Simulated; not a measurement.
# ZrTiS2: what a guessed cell relaxes into, part 3 of 3

Aim: relax a trial structure of ZrTiS2 and see where it ends.

DFT PBE, scalar-relativistic, plane waves, PAW. The steps go on from the part before.

## Step 5: Changing settings: xc r2scan, ecutwfc left out

The input, input.yaml:

```yaml
crystal:
  lattice:
    - [3.3553466967, 0.0, 0.0]
    - [-1.6776733483, 2.9058154778, 0.0]
    - [0.0, 0.0, 8.0439808619]
  atoms:
    - { symbol: Zr, position: [0.3333333333, 0.6666666667, 0.0] }
    - { symbol: Ti, position: [0.6666666667, 0.3333333333, 0.5] }
    - { symbol: S, position: [0.3333333333, 0.6666666667, 0.685529558] }
    - { symbol: S, position: [0.3333333333, 0.6666666667, 0.314470442] }
kpoints:
  mp_grid: { grid: [18, 18, 6] }
hamiltonian:
  xc: r2scan
scf:
  occupations: { method: gaussian, width: 0.1 }
output:
  forces: true
  eigenvalues: true
  stress: true
```

Command:

```sh
$ dft run input.yaml --threads 1 --pin off --max-ram 2560MiB --backend cpu --events-out ev --progress --plain --runs-dir out
```

Output, shortened:

```text
Warning: RAYON_NUM_THREADS=1 ignored (pool sized by the plan → 1); use --threads N
[...]
Pseudopotentials: kind: paw
Pseudopotential: Zr, paw, valence charge 12, recommended cutoff 500 eV (meta_gga), Zr.paw
Pseudopotential: Ti, paw, valence charge 12, recommended cutoff 500 eV (meta_gga), Ti.paw
Pseudopotential: S, paw, valence charge 6, recommended cutoff 500 eV (meta_gga), S.paw
Functional definition: r2SCAN
[...]
Crystal: 4 atoms, lattice volume = 78.429 Å³
[...]
  atom   1  Zr     0.00000000     0.00000000    -0.00000000
  atom   2  Ti     0.00000000     0.00000000     0.00000000
  atom   3  S      0.00000000     0.00000000    -0.12129964
  atom   4  S      0.00000000     0.00000000     0.12129964
[...]
--- Stress (GPa, compression-positive) ---
        0.307337      -0.000000      -0.000000
        0.000000       0.307337      -0.000000
       -0.000000      -0.000000      -0.662801
  P = ⅓ Tr σ = -0.0160 GPa (-0.160 kbar)
--- Band table (eV; the first three rows and the last of 148) ---
[... band rows left out ...]
[...]
```

It took 75 s on 1 thread of Arm Neoverse V1, shared host; peak memory 0.64 GiB.

```csv
run,ending,energy change,pressure (GPa),gap (eV),force (eV/Å),cycles,time
step 4,converged,-,0.0,0.00,0.00,-,2.4 min
variant,converged,not comparable,0.0,0.00,0.12,9,75 s
```

After a change of functional the difference of the totals has no physical meaning; the largest force goes from 0.00 to 0.12 eV/Å. The cutoff changed too.

## Step 6: Summary of results

This closing draws on all 3 parts. Changes of volume or cell count from the first structure of part 1.

```
                              quantity                                                                       value
symmetry at the end (tolerance 0.05 Å)                                                 space group P-6m2 (No. 187)
                     conventional cell  a = 3.355 Å, b = 3.355 Å, c = 8.044 Å, α = 90.00°, β = 90.00°, γ = 120.00°
                                volume                                                               19.61 Å³/atom
              energy over the elements                                                               -1.00 eV/atom
                       gap on the mesh                                                                none (metal)
```

What this shows: The space group P-6m2 (No. 187) is kept, and the volume per atom grows by 3.1 % from the first guess. A negative formation energy is needed for stability but isn't enough; other structures and compounds were not set against it here. No finished test with a distortion of lower symmetry is shown, so the end may be a saddle point. Other magnetic orders were not searched.
